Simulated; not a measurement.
# MgF2: a point defect seen from the nuclei (O on an F site), part 2 of 3

Wanted: the field gradients around O on an F site in MgF2, cell charge -1, before and after the neighbours move. The cell is a supercell built from a computed entry of the Materials Project. Planned: a single point, then a relaxation, then a check of algorithm with beta with ndim with ecutwfc.

DFT, PBE, plane-wave PAW, default files, scalar-relativistic, as far as a step names no other. Earlier steps stand in the parts before.

## 3. Ions relaxed

Changes to input.yaml since step 2:

```diff
@@ -57 +57,4 @@
     contact_densities: true
+relax:
+  f_tol: 0.03
+  max_steps: 40
```

Command:

```
> dft run input.yaml --threads 1 --pin off --max-ram 3072MiB --backend cpu --events-out ev --progress --plain --runs-dir out
```

The log of the run:

```text
Warning: output.stress: scf.convergence.dr2_threshold = 1e-7 eV (the SCF's general default) is looser than the 3.6e-9 eV advised for a printed stress (1e-10 eV for each atom of the cell: 36). What an SCF threshold leaves in a stress goes as its square root, and in the free energy as the threshold itself, and one threshold admits the most on a small cell: of the crystals measured, under no hybrid functional and no lock of the moments, on runs that ended without the residual-converged pass, on stresses that held no estimate of that error, the worst erred by over 100 MPa in a component at 1e-7 eV an atom and by under 5 at 1e-10. Every solve of this run answers to scf.convergence.dr2_threshold, and the tensor of one is reported: a single SCF on the reported geometry and on this run's grids (its basis.xc_grid and basis.ecutrho_ratio typed), with scf.convergence.dr2_threshold at 3.6e-9 eV or tighter, prints it and tightens no other solve. Else set scf.convergence.dr2_threshold to 3.6e-9 eV or tighter. The threshold is an SCF's pass mark: one that does not reach it within its budget of iterations ends unconverged, or closes short of it on a stop that the run arms, and scf.convergence.dr2_threshold's page says what that costs each kind of run
Warning: RAYON_NUM_THREADS=1 ignored (pool sized by the plan → 1); use --threads N
Engine: dft, x86_64-unknown-linux-gnu
Pseudopotentials: kind: paw
Pseudopotential: Mg, paw, valence charge 10, recommended cutoff 420 eV (normal), Mg.paw
Pseudopotential: O, paw, valence charge 6, recommended cutoff 420 eV (normal), O.paw
Pseudopotential: F, paw, valence charge 7, recommended cutoff 420 eV (normal), F.paw
Functional definition: PBE
  parameter kappa = 0.804
  parameter beta = 0.06672455060314922
  exchange = pbe_x(kappa = kappa, mu = beta*pi^2/3)
  correlation = pbe_c(beta = beta)
Crystal: 36 atoms, lattice volume = 407.984 Å³
Basis set: ecut = 420 eV, 7907 PW (Γ), exchange–correlation on 90×90×128 points (8 copies of the dense FFT grid, shifted against one another)
Bands: 180, of which v1, the nominal top of the filled ones, is band 144 counted from 1 (143 counted from 0)
Symmetry: 2 space group operations
Space group: Pm (ITA 6), of the structure as read, at distance tolerance 7.4e-5 Å
k-points: 10 of 18 (time reversal used)
Non-local potential: Mg, projectors of the file, l = 0: 3, l = 1: 2, l = 2: 1
Non-local potential: O, projectors of the file, l = 0: 2, l = 1: 2, l = 2: 1
Non-local potential: F, projectors of the file, l = 0: 2, l = 1: 2, l = 2: 1
PAW form: soft (Blöchl's): semilocal exchange-correlation on the pseudo side does not see the compensation charge
PAW one-centre angular grid: Mg, 110 points (default); XC on 64 Gauss nodes
PAW one-centre angular grid: O, 110 points (default); XC on 64 Gauss nodes
PAW one-centre angular grid: F, 110 points (default); XC on 64 Gauss nodes
Initial density: superposition of atomic densities (neutral atoms scaled as one to the charged cell's electrons: chi_scale 0, normalization atom), corrected by the library's trained network
Initial wavefunctions: pseudopotential atomic-orbital guess
Functional: x = pbe(κ = 0.804, μ = 0.2195149727645171), c = pbe(β = 0.06672455060314922)
SCF iter   1: F=—  HF=-42296.855620 eV  |F-HF|=—  |Δ(HF+E_count)|=         —  Δρ=1.71e-2  dr2=1.24e0  ethr=1.77e-3  ⟨swp⟩=6.1  Hψ=7484  notcnv=0  defer=66
preconditioner: auto → Resta (q_TF=auto, 2.574 Å⁻¹)  ε∞=2.8  [insulator: Δε(μ)=3.437 eV  Ē_g=19.060 eV  σ=0.010 eV  W_gap=1.00  n_scr=122 (ndim 8)  ℏωp=25.5 eV  f_vac=0.097  D(μ)=0.00/eV (n_scr^D=0)  ε∞_Penn≈2.8]
SCF iter   2: F=—  HF=-42296.498799 eV  |F-HF|=—  |Δ(HF+E_count)|=   3.57e-1  Δρ=8.13e-3  dr2=2.09e-1  ethr=4.29e-4  ⟨swp⟩=2.0  Hψ=2916  notcnv=0  defer=305
SCF iter   3: F=—  HF=-42296.439902 eV  |F-HF|=—  |Δ(HF+E_count)|=   5.89e-2  Δρ=3.09e-3  dr2=7.13e-2  ethr=7.25e-5  ⟨swp⟩=2.0  Hψ=2924  notcnv=0  defer=305
SCF iter   4: F=—  HF=-42296.413053 eV  |F-HF|=—  |Δ(HF+E_count)|=   2.68e-2  Δρ=1.37e-3  dr2=6.01e-3  ethr=2.48e-5  ⟨swp⟩=2.1  Hψ=2561  notcnv=0  defer=305
SCF iter   5: F=—  HF=-42296.412912 eV  |F-HF|=—  |Δ(HF+E_count)|=   1.41e-4  Δρ=5.22e-4  dr2=6.29e-4  ethr=2.09e-6  ⟨swp⟩=2.0  Hψ=2855  notcnv=0  defer=305
SCF iter   6: F=—  HF=-42296.413112 eV  |F-HF|=—  |Δ(HF+E_count)|=   2.00e-4  Δρ=9.36e-5  dr2=3.16e-5  ethr=2.18e-7  ⟨swp⟩=2.0  Hψ=2225  notcnv=0  defer=305
SCF iter   7: F=-42296.413139 eV  HF=-42296.413138 eV  |F-HF|=1.46e-6  |Δ(HF+E_count)|=   2.63e-5  Δρ=2.89e-5  dr2=2.73e-6  ethr=7.81e-9  ⟨swp⟩=4.0  Hψ=5766  notcnv=0
SCF 1 converged in 7 iterations: F = -42296.413139 eV  dr2 = 2.73e-6
relax step   1: F+E_penalty+E_count = -42296.41313948 eV  Δ(F+E_penalty+E_count) = +0.000e0 eV  max|allowed force component| = 1.898e0 eV/Å  Δτ_max = 0.0000 Å  (7 SCF iters, dr2 threshold 2.25e-5 eV, accepted)
Initial density: handed on by an earlier stage of this run
Initial wavefunctions: those handed on with the density
iter 1 solved again at ethr=3.64e-5 eV; its pass at ethr=3.10e-3 eV (dr2=1.05e-1 eV) is discarded
SCF iter   1: F=—  HF=-42296.997812 eV  |F-HF|=—  |Δ(HF+E_count)|=         —  Δρ=7.69e-3  dr2=1.06e-1  ethr=3.64e-5  ⟨swp⟩=2.0  Hψ=5539  notcnv=0  defer=303
preconditioner: auto → Resta (q_TF=auto, 2.574 Å⁻¹)  ε∞=2.8  [insulator: Δε(μ)=2.656 eV  Ē_g=19.113 eV  σ=0.010 eV  W_gap=1.00  n_scr=122 (ndim 8)  ℏωp=25.5 eV  f_vac=0.089  D(μ)=0.00/eV (n_scr^D=0)  ε∞_Penn≈2.8]
SCF iter   2: F=—  HF=-42296.981545 eV  |F-HF|=—  |Δ(HF+E_count)|=   1.63e-2  Δρ=3.87e-3  dr2=2.50e-2  ethr=3.64e-5  ⟨swp⟩=2.0  Hψ=2604  notcnv=0  defer=303
SCF iter   3: F=—  HF=-42296.981827 eV  |F-HF|=—  |Δ(HF+E_count)|=   2.82e-4  Δρ=1.60e-3  dr2=8.03e-3  ethr=8.69e-6  ⟨swp⟩=2.0  Hψ=3462  notcnv=0  defer=303
SCF iter   4: F=—  HF=-42296.980304 eV  |F-HF|=—  |Δ(HF+E_count)|=   1.52e-3  Δρ=2.47e-4  dr2=1.20e-4  ethr=2.79e-6  ⟨swp⟩=2.7  Hψ=2532  notcnv=0  defer=303
SCF iter   5: F=-42296.980368 eV  HF=-42296.980374 eV  |F-HF|=6.29e-6  |Δ(HF+E_count)|=   6.99e-5  Δρ=7.30e-5  dr2=1.28e-5  ethr=3.47e-8  ⟨swp⟩=2.0  Hψ=6127  notcnv=0
SCF 2 converged in 5 iterations: F = -42296.980368 eV  dr2 = 1.28e-5
relax step   2: F+E_penalty+E_count = -42296.98036764 eV  Δ(F+E_penalty+E_count) = -5.672e-1 eV  max|allowed force component| = 1.055e0 eV/Å  Δτ_max = 0.0724 Å  (5 SCF iters, dr2 threshold 1.00e-4 eV, accepted)
SCF iter   1: F=—  HF=-42297.247176 eV  |F-HF|=—  |Δ(HF+E_count)|=         —  Δρ=9.66e-3  dr2=1.86e-1  ethr=4.65e-4  ⟨swp⟩=5.1  Hψ=4342  notcnv=0  defer=231
preconditioner: auto → Resta (q_TF=auto, 2.574 Å⁻¹)  ε∞=2.8  [insulator: Δε(μ)=3.650 eV  Ē_g=19.142 eV  σ=0.010 eV  W_gap=1.00  n_scr=122 (ndim 8)  ℏωp=25.5 eV  f_vac=0.091  D(μ)=0.00/eV (n_scr^D=0)  ε∞_Penn≈2.8]
SCF iter   2: F=—  HF=-42297.219829 eV  |F-HF|=—  |Δ(HF+E_count)|=   2.73e-2  Δρ=4.75e-3  dr2=4.02e-2  ethr=6.44e-5  ⟨swp⟩=2.4  Hψ=3144  notcnv=0  defer=300
SCF iter   3: F=—  HF=-42297.219396 eV  |F-HF|=—  |Δ(HF+E_count)|=   4.33e-4  Δρ=1.93e-3  dr2=1.09e-2  ethr=1.40e-5  ⟨swp⟩=2.2  Hψ=2897  notcnv=0  defer=300
SCF iter   4: F=—  HF=-42297.218036 eV  |F-HF|=—  |Δ(HF+E_count)|=   1.36e-3  Δρ=2.91e-4  dr2=1.96e-4  ethr=3.79e-6  ⟨swp⟩=2.6  Hψ=2626  notcnv=0  defer=300
SCF iter   5: F=—  HF=-42297.218148 eV  |F-HF|=—  |Δ(HF+E_count)|=   1.12e-4  Δρ=8.54e-5  dr2=1.93e-5  ethr=6.80e-8  ⟨swp⟩=2.0  Hψ=3060  notcnv=0  defer=300
SCF iter   6: F=-42297.218148 eV  HF=-42297.218149 eV  |F-HF|=1.58e-6  |Δ(HF+E_count)|=   1.57e-6  Δρ=3.88e-5  dr2=4.11e-6  ethr=6.70e-9  ⟨swp⟩=3.0  Hψ=4330  notcnv=0
SCF 3 converged in 6 iterations: F = -42297.218148 eV  dr2 = 4.11e-6
relax step   3: F+E_penalty+E_count = -42297.21814786 eV  Δ(F+E_penalty+E_count) = -2.378e-1 eV  max|allowed force component| = 1.457e-1 eV/Å  Δτ_max = 0.0839 Å  (6 SCF iters, dr2 threshold 6.96e-5 eV, accepted)
SCF iter   1: F=—  HF=-42297.253115 eV  |F-HF|=—  |Δ(HF+E_count)|=         —  Δρ=5.05e-3  dr2=5.36e-2  ethr=4.52e-4  ⟨swp⟩=5.2  Hψ=3593  notcnv=0  defer=300
preconditioner: auto → Resta (q_TF=auto, 2.574 Å⁻¹)  ε∞=2.8  [insulator: Δε(μ)=3.343 eV  Ē_g=19.147 eV  σ=0.010 eV  W_gap=1.00  n_scr=122 (ndim 8)  ℏωp=25.5 eV  f_vac=0.093  D(μ)=0.00/eV (n_scr^D=0)  ε∞_Penn≈2.8]
SCF iter   2: F=—  HF=-42297.242508 eV  |F-HF|=—  |Δ(HF+E_count)|=   1.06e-2  Δρ=2.41e-3  dr2=1.35e-2  ethr=1.86e-5  ⟨swp⟩=2.0  Hψ=2160  notcnv=0  defer=300
SCF iter   3: F=—  HF=-42297.240869 eV  |F-HF|=—  |Δ(HF+E_count)|=   1.64e-3  Δρ=3.92e-4  dr2=4.85e-4  ethr=4.69e-6  ⟨swp⟩=2.4  Hψ=2796  notcnv=0  defer=300
SCF iter   4: F=—  HF=-42297.241599 eV  |F-HF|=—  |Δ(HF+E_count)|=   7.31e-4  Δρ=2.46e-4  dr2=1.90e-4  ethr=1.68e-7  ⟨swp⟩=3.0  Hψ=2884  notcnv=0  defer=300
SCF iter   5: F=—  HF=-42297.241578 eV  |F-HF|=—  |Δ(HF+E_count)|=   2.11e-5  Δρ=7.45e-5  dr2=1.66e-5  ethr=6.61e-8  ⟨swp⟩=2.5  Hψ=2235  notcnv=0  defer=300
SCF iter   6: F=—  HF=-42297.241580 eV  |F-HF|=—  |Δ(HF+E_count)|=   1.66e-6  Δρ=3.18e-5  dr2=2.84e-6  ethr=5.76e-9  ⟨swp⟩=2.2  Hψ=2384  notcnv=0  defer=300
SCF iter   7: F=-42297.241580 eV  HF=-42297.241580 eV  |F-HF|=9.90e-8  |Δ(HF+E_count)|=   8.16e-8  Δρ=4.61e-6  dr2=8.22e-8  ethr=4.60e-10  ⟨swp⟩=4.0  Hψ=5466  notcnv=0
SCF 4 converged in 7 iterations: F = -42297.241580 eV  dr2 = 8.22e-8
relax step   4: F+E_penalty+E_count = -42297.24157984 eV  Δ(F+E_penalty+E_count) = -2.343e-2 eV  max|allowed force component| = 9.591e-2 eV/Å  Δτ_max = 0.0670 Å  (7 SCF iters, dr2 threshold 1.33e-6 eV, accepted)
SCF iter   1: F=—  HF=-42297.240826 eV  |F-HF|=—  |Δ(HF+E_count)|=         —  Δρ=1.72e-3  dr2=5.21e-3  ethr=1.89e-5  ⟨swp⟩=4.8  Hψ=3370  notcnv=0  defer=300
preconditioner: auto → Resta (q_TF=auto, 2.574 Å⁻¹)  ε∞=2.8  [insulator: Δε(μ)=3.377 eV  Ē_g=19.153 eV  σ=0.010 eV  W_gap=1.00  n_scr=122 (ndim 8)  ℏωp=25.5 eV  f_vac=0.094  D(μ)=0.00/eV (n_scr^D=0)  ε∞_Penn≈2.8]
SCF iter   2: F=—  HF=-42297.240079 eV  |F-HF|=—  |Δ(HF+E_count)|=   7.47e-4  Δρ=8.52e-4  dr2=1.38e-3  ethr=1.81e-6  ⟨swp⟩=2.0  Hψ=2165  notcnv=0  defer=300
SCF iter   3: F=—  HF=-42297.240005 eV  |F-HF|=—  |Δ(HF+E_count)|=   7.37e-5  Δρ=1.15e-4  dr2=3.88e-5  ethr=4.78e-7  ⟨swp⟩=3.0  Hψ=2723  notcnv=0  defer=300
SCF iter   4: F=—  HF=-42297.240794 eV  |F-HF|=—  |Δ(HF+E_count)|=   7.89e-4  Δρ=7.73e-5  dr2=1.37e-5  ethr=1.35e-8  ⟨swp⟩=2.0  Hψ=2940  notcnv=0  defer=300
SCF iter   5: F=—  HF=-42297.240792 eV  |F-HF|=—  |Δ(HF+E_count)|=   1.82e-6  Δρ=1.58e-5  dr2=5.79e-7  ethr=4.76e-9  ⟨swp⟩=2.0  Hψ=2400  notcnv=0  defer=300
SCF iter   6: F=—  HF=-42297.240793 eV  |F-HF|=—  |Δ(HF+E_count)|=   4.20e-7  Δρ=6.47e-6  dr2=1.02e-7  ethr=3.47e-11  ⟨swp⟩=4.0  Hψ=6160  notcnv=0
SCF iter   7: F=-42297.240793 eV  HF=-42297.240793 eV  |F-HF|=6.74e-9  |Δ(HF+E_count)|=   6.76e-9  Δρ=2.54e-6  dr2=1.59e-8  ethr=3.47e-11  ⟨swp⟩=4.0  Hψ=5656  notcnv=0
SCF 5 converged in 7 iterations: F = -42297.240793 eV  dr2 = 1.59e-8
relax step   5: F+E_penalty+E_count = -42297.24079257 eV  Δ(F+E_penalty+E_count) = +7.873e-4 eV  max|allowed force component| = 5.554e-2 eV/Å  Δτ_max = 0.0212 Å  (7 SCF iters, rejected (line search))
SCF iter   1: F=—  HF=-42297.242421 eV  |F-HF|=—  |Δ(HF+E_count)|=         —  Δρ=1.05e-3  dr2=1.79e-3  ethr=5.78e-6  ⟨swp⟩=4.1  Hψ=3285  notcnv=0  defer=300
preconditioner: auto → Resta (q_TF=auto, 2.574 Å⁻¹)  ε∞=2.8  [insulator: Δε(μ)=3.370 eV  Ē_g=19.150 eV  σ=0.010 eV  W_gap=1.00  n_scr=122 (ndim 8)  ℏωp=25.5 eV  f_vac=0.094  D(μ)=0.00/eV (n_scr^D=0)  ε∞_Penn≈2.8]
SCF iter   2: F=—  HF=-42297.242213 eV  |F-HF|=—  |Δ(HF+E_count)|=   2.08e-4  Δρ=5.32e-4  dr2=4.94e-4  ethr=6.22e-7  ⟨swp⟩=2.3  Hψ=2739  notcnv=0  defer=300
SCF iter   3: F=—  HF=-42297.242191 eV  |F-HF|=—  |Δ(HF+E_count)|=   2.24e-5  Δρ=7.63e-5  dr2=1.60e-5  ethr=1.71e-7  ⟨swp⟩=2.0  Hψ=2856  notcnv=0  defer=300
SCF iter   4: F=—  HF=-42297.242912 eV  |F-HF|=—  |Δ(HF+E_count)|=   7.21e-4  Δρ=4.35e-5  dr2=4.17e-6  ethr=5.56e-9  ⟨swp⟩=2.0  Hψ=2940  notcnv=0  defer=300
SCF iter   5: F=—  HF=-42297.242912 eV  |F-HF|=—  |Δ(HF+E_count)|=   1.86e-8  Δρ=1.44e-5  dr2=5.11e-7  ethr=1.45e-9  ⟨swp⟩=2.0  Hψ=2457  notcnv=0  defer=300
SCF iter   6: F=—  HF=-42297.242912 eV  |F-HF|=—  |Δ(HF+E_count)|=   1.64e-7  Δρ=7.69e-6  dr2=1.42e-7  ethr=3.47e-11  ⟨swp⟩=4.0  Hψ=5680  notcnv=0
SCF iter   7: F=-42297.242912 eV  HF=-42297.242912 eV  |F-HF|=7.71e-10  |Δ(HF+E_count)|=   2.51e-8  Δρ=1.05e-6  dr2=3.43e-9  ethr=3.47e-11  ⟨swp⟩=4.0  Hψ=5606  notcnv=0
SCF 6 converged in 7 iterations: F = -42297.242912 eV  dr2 = 3.43e-9
relax step   6: F+E_penalty+E_count = -42297.24291178 eV  Δ(F+E_penalty+E_count) = -1.332e-3 eV  max|allowed force component| = 2.637e-2 eV/Å  Δτ_max = 0.0106 Å  (7 SCF iters, accepted)
NSCF: frozen V_eff on 10 k-points
the band table was solved once a step of the walk had ended and its energy, with any forces and stress, was formed, with the checks that follow a solve (7893 applications of the Hamiltonian). They found nothing against the state; the energy, forces and stress were not computed again (output.eigenvalues in the input reference)
SCF converged after 7 iterations
Free energy (F): -42297.242912 eV
Harris-Foulkes:  -42297.242912 eV  (|F-HF|=7.71e-10)
Internal energy: -42297.242912 eV  (E = F + TS)
E sigma→0 (E₀):  -42297.242912 eV
Fermi energy:    7.236826 eV
--- Per-component energies (eV) ---
[... 15 lines left out ...]
--- Forces (eV/Å), atoms counted from 1 ---
  atom   1  Mg     0.00800239    -0.00990056     0.00000000
  atom   2  Mg    -0.00430573     0.00276136    -0.00066281
  atom   3  Mg    -0.00430573     0.00276136     0.00066281
  atom   4  Mg    -0.00200556     0.00010689     0.00000000
  atom   5  Mg     0.00152210    -0.00090364     0.00390434
  atom   6  Mg     0.00152210    -0.00090364    -0.00390434
[... 30 lines left out ...]
  max |Σ_I F_I| component: 1.35e-4 eV/Å
--- Stress (GPa, compression-positive) ---
        0.558030       0.306501       0.000000
        0.306501      -0.331360       0.000000
        0.000000       0.000000      -0.084415
  P = ⅓ Tr σ = 0.0474 GPa (0.474 kbar)
--- PAW observables at the nuclei: V_zz in 10²¹ V/m², potentials from the cell's mean, atoms counted from 1 ---
  atom   1  Mg V_zz =    -3.595265   η = 0.2377   by run symmetry: allowed   C_q = -17.3345 MHz
            electrostatic potential = -1100.831850 V   contact ρ = 7796.125093 e/Å³
  atom   2  Mg V_zz =    +0.477263   η = 0.7869   by run symmetry: allowed   C_q = +2.3011 MHz
            electrostatic potential = -1099.789723 V   contact ρ = 7795.401800 e/Å³
  atom   3  Mg V_zz =    +0.477263   η = 0.7869   by run symmetry: allowed   C_q = +2.3011 MHz
            electrostatic potential = -1099.789723 V   contact ρ = 7795.401800 e/Å³
  atom   4  Mg V_zz =    +0.787523   η = 0.7397   by run symmetry: allowed   C_q = +3.7970 MHz
            electrostatic potential = -1099.681644 V   contact ρ = 7795.273307 e/Å³
  atom   5  Mg V_zz =    -0.760950   η = 0.4180   by run symmetry: allowed   C_q = -3.6689 MHz
            electrostatic potential = -1099.762706 V   contact ρ = 7795.479145 e/Å³
  atom   6  Mg V_zz =    -0.760950   η = 0.4180   by run symmetry: allowed   C_q = -3.6689 MHz
            electrostatic potential = -1099.762706 V   contact ρ = 7795.479145 e/Å³
  atom   7  Mg V_zz =    +0.998588   η = 0.5578   by run symmetry: allowed   C_q = +4.8147 MHz
            electrostatic potential = -1099.690290 V   contact ρ = 7795.391791 e/Å³
  atom   8  Mg V_zz =    +0.998588   η = 0.5578   by run symmetry: allowed   C_q = +4.8147 MHz
            electrostatic potential = -1099.690290 V   contact ρ = 7795.391791 e/Å³
  atom   9  Mg V_zz =    -0.558986   η = 0.9640   by run symmetry: allowed   C_q = -2.6951 MHz
            electrostatic potential = -1099.605331 V   contact ρ = 7795.434709 e/Å³
  atom  10  Mg V_zz =    -2.454867   η = 0.2749   by run symmetry: allowed   C_q = -11.8361 MHz
            electrostatic potential = -1100.777173 V   contact ρ = 7796.099449 e/Å³
  atom  11  Mg V_zz =    -2.454867   η = 0.2749   by run symmetry: allowed   C_q = -11.8361 MHz
            electrostatic potential = -1100.777173 V   contact ρ = 7796.099449 e/Å³
  atom  12  Mg V_zz =    -0.743558   η = 0.2136   by run symmetry: allowed   C_q = -3.5850 MHz
            electrostatic potential = -1099.809331 V   contact ρ = 7795.428156 e/Å³
  atom  13  O  V_zz =    -1.730023   η = 0.0849   by run symmetry: allowed   C_q = +1.0701 MHz
            electrostatic potential = -622.740654 V   contact ρ = 2154.757046 e/Å³
  atom  14  F  V_zz =    -4.626724   η = 0.5320   by run symmetry: allowed
            electrostatic potential = -735.844765 V   contact ρ = 3125.709834 e/Å³
  atom  15  F  V_zz =    -4.626724   η = 0.5320   by run symmetry: allowed
            electrostatic potential = -735.844765 V   contact ρ = 3125.709834 e/Å³
  atom  16  F  V_zz =    -5.322210   η = 0.3201   by run symmetry: allowed
            electrostatic potential = -735.667485 V   contact ρ = 3125.614391 e/Å³
  atom  17  F  V_zz =    -5.223396   η = 0.3533   by run symmetry: allowed
            electrostatic potential = -735.558722 V   contact ρ = 3125.578662 e/Å³
  atom  18  F  V_zz =    -5.223396   η = 0.3533   by run symmetry: allowed
            electrostatic potential = -735.558722 V   contact ρ = 3125.578662 e/Å³
  atom  19  F  V_zz =    -4.531962   η = 0.5069   by run symmetry: allowed
            electrostatic potential = -736.435213 V   contact ρ = 3125.936318 e/Å³
  atom  20  F  V_zz =    -5.021590   η = 0.3554   by run symmetry: allowed
            electrostatic potential = -735.838954 V   contact ρ = 3125.719194 e/Å³
  atom  21  F  V_zz =    -5.021590   η = 0.3554   by run symmetry: allowed
            electrostatic potential = -735.838954 V   contact ρ = 3125.719194 e/Å³
  atom  22  F  V_zz =    -5.700868   η = 0.2820   by run symmetry: allowed
            electrostatic potential = -735.625817 V   contact ρ = 3125.646394 e/Å³
  atom  23  F  V_zz =    -5.178279   η = 0.3229   by run symmetry: allowed
            electrostatic potential = -735.500751 V   contact ρ = 3125.627300 e/Å³
  atom  24  F  V_zz =    -5.178279   η = 0.3229   by run symmetry: allowed
            electrostatic potential = -735.500751 V   contact ρ = 3125.627300 e/Å³
  atom  25  F  V_zz =    -5.442335   η = 0.5412   by run symmetry: allowed
            electrostatic potential = -735.896662 V   contact ρ = 3125.668834 e/Å³
  atom  26  F  V_zz =    -5.442335   η = 0.5412   by run symmetry: allowed
            electrostatic potential = -735.896662 V   contact ρ = 3125.668834 e/Å³
  atom  27  F  V_zz =    -5.086520   η = 0.4158   by run symmetry: allowed
            electrostatic potential = -735.562372 V   contact ρ = 3125.630334 e/Å³
  atom  28  F  V_zz =    -4.854219   η = 0.1604   by run symmetry: allowed
            electrostatic potential = -735.891307 V   contact ρ = 3125.744158 e/Å³
  atom  29  F  V_zz =    -4.854219   η = 0.1604   by run symmetry: allowed
            electrostatic potential = -735.891307 V   contact ρ = 3125.744158 e/Å³
  atom  30  F  V_zz =    -4.936285   η = 0.3664   by run symmetry: allowed
            electrostatic potential = -735.520176 V   contact ρ = 3125.602257 e/Å³
  atom  31  F  V_zz =    -5.427803   η = 0.5400   by run symmetry: allowed
            electrostatic potential = -735.890495 V   contact ρ = 3125.661344 e/Å³
  atom  32  F  V_zz =    -5.427803   η = 0.5400   by run symmetry: allowed
            electrostatic potential = -735.890495 V   contact ρ = 3125.661344 e/Å³
  atom  33  F  V_zz =    -5.071151   η = 0.4134   by run symmetry: allowed
            electrostatic potential = -735.558765 V   contact ρ = 3125.628529 e/Å³
  atom  34  F  V_zz =    -4.842084   η = 0.1552   by run symmetry: allowed
            electrostatic potential = -735.887386 V   contact ρ = 3125.740935 e/Å³
  atom  35  F  V_zz =    -4.842084   η = 0.1552   by run symmetry: allowed
            electrostatic potential = -735.887386 V   contact ρ = 3125.740935 e/Å³
  atom  36  F  V_zz =    -4.940478   η = 0.3635   by run symmetry: allowed
            electrostatic potential = -735.518513 V   contact ρ = 3125.604486 e/Å³
--- Band table (eV; the first three rows and the last of 10) ---
[... 4 lines left out ...]
--- Relaxed structure (6 steps of the walk, 5 accepted, 0 SCFs on fresh bases) ---
  F+E_penalty+E_count = -42297.24291178 eV   max|allowed force component| = 2.637e-2 eV/Å
  atoms:
[... 36 lines left out ...]
--- Löwdin populations: 36 sites ---
  site symbol       q [e]
[... 36 lines left out ...]
  spilling = 0.004494 (of n_electrons = 288.000000)
```

Run time: 4.2 min. Hardware: 1 thread of an x86-64 CPU, shared host; peak memory 1.2 GiB.

Step by step:

```tsv
step	energy change (eV)	largest force component (eV/Å)
1	0.0000	1.898
2	-0.5672	1.055
3	-0.8050	0.146
4	-0.8284	0.096
5 (rejected)	-0.8277	0.056
6	-0.8298	0.026
```

Atom 32 and its like (F) moved farthest, 0.157 Å; the mean move was 0.085 Å.

State: gap on the mesh 3.36 eV, largest force 0.035 eV/Å, pressure 0.0 GPa.

Beside the values of step 2 (V_zz in 10²¹ V/m²; 10 of 24 rows, with the four largest changes of size):

```tsv
site	atoms	V_zz, PBE	V_zz, PBE relaxed	η, PBE	η, PBE relaxed
O	13	-2.72	-1.73	0.11	0.08
Mg1	1	-2.26	-3.60	0.41	0.24
Mg10	10, 11	-1.70	-2.45	0.27	0.27
F19	19	-4.29	-4.53	0.26	0.51
F31	31, 32	-5.55	-5.43	0.40	0.54
F34	34, 35	-5.15	-4.84	0.29	0.16
F25	25, 26	-5.80	-5.44	0.38	0.54
F28	28, 29	-4.91	-4.85	0.29	0.16
F14	14, 15	-4.63	-4.63	0.75	0.53
F22	22	-6.44	-5.70	0.24	0.28
```

Site by site (atoms counted from 1): 12 of 24, those nearest the defect, the farthest of each element and the two largest gradients.

```tsv
site	atoms	distance from the defect (Å)	V_zz (10²¹ V/m²)	η	C_Q (MHz)
O	13	0.00	-1.73	0.08	1.07 (¹⁷O)
Mg1	1	1.89	-3.60	0.24	-17.3 (²⁵Mg)
Mg10	10, 11	1.90	-2.45	0.27	-11.8 (²⁵Mg)
F19	19	2.71	-4.53	0.51	–
F28	28, 29	2.90	-4.85	0.16	–
F34	34, 35	2.92	-4.84	0.16	–
F25	25, 26	2.93	-5.44	0.54	–
F31	31, 32	2.95	-5.43	0.54	–
F14	14, 15	3.13	-4.63	0.53	–
F22	22	3.35	-5.70	0.28	–
F17	17, 18	5.60	-5.22	0.35	–
Mg9	9	6.01	-0.56	0.96	-2.70 (²⁵Mg)
```

Direction of the V_zz axis (Cartesian unit vector):

```tsv
site	atom	x	y	z
Mg1	1	-0.69	0.72	0.00
Mg2	2	0.79	0.62	-0.01
Mg4	4	0.75	0.66	0.00
Mg5	5	-0.04	0.06	1.00
Mg7	7	0.74	-0.67	0.00
Mg10	10	-0.42	0.43	0.80
Mg12	12	0.00	0.00	1.00
O	13	0.73	0.68	0.00
F14	14	0.72	0.69	0.00
```

The sizes of the gradients above 0.15 moved by 6 % in the median, 59 % at the site that moves most (small gradients counted from 0.15; Mg1, -2.26 to -3.60), with a change of sign at Mg5, Mg9.

[end of part 2 of 3]
